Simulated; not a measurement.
# As⁵⁺ in [Ar] 3d10: an all-electron calculation

Wanted: eigenvalues, radial structure and energy terms of the arsenic ion As5+.

Method: scalar-relativistic Kohn-Sham, exchange-only LDA, spin-polarised, spherical densities, finite nucleus. Code: a radial shooting solver on a logarithmic mesh, Libxc functionals.

### 1 The atom as given

* element: arsenic (Z = 33)
* charge: +5
* electrons: 28
* configuration: [Ar] 3d10
* nuclear rms radius: 4.0968 fm

The outer shells:

As⁵⁺
```
[Ar] core
3d [↑↓][↑↓][↑↓][↑↓][↑↓]
```

### 2 Self-consistent calculation

Input:

```text
Z 33
configuration [Ar] 3d10 4s0 4p0
relativity scalar-relativistic
functional lda,
spin polarised
nucleus finite rms 4.0968 fm
c 137.035999084
```

What does the calculation give?

**Answer**, as computed:

```
                        quantity                    value
                    total energy      -2248.75730 hartree
exchange-correlation share of it                   3.38 %
                            −T/E                   1.0198
          highest occupied level           3d, -105.50 eV
    most extended occupied level  3d up, <r> = 0.662 bohr
 radius at density 0.001 e/bohr³                2.18 bohr
    maxima of the radial density                        3
         ionisation energy, NIST          121.2 (exp.) eV
```

What this shows: 3 principal shells are occupied and 3 maxima appear in the radial density. −T/E is 1.020: with relativity the kinetic term as defined here no longer equals −E. The top level binds by 105.50 eV, 87 % of the NIST ionisation energy of 121.2 eV; the potential of a semilocal functional falls off too fast, so its top eigenvalue is too shallow. 

**Sources of the measured values.**

From NIST: ionisation energy of As⁵⁺ 121.19 ± 0.06 eV.

The run behind this took 0.16 s on one thread (processor not recorded).
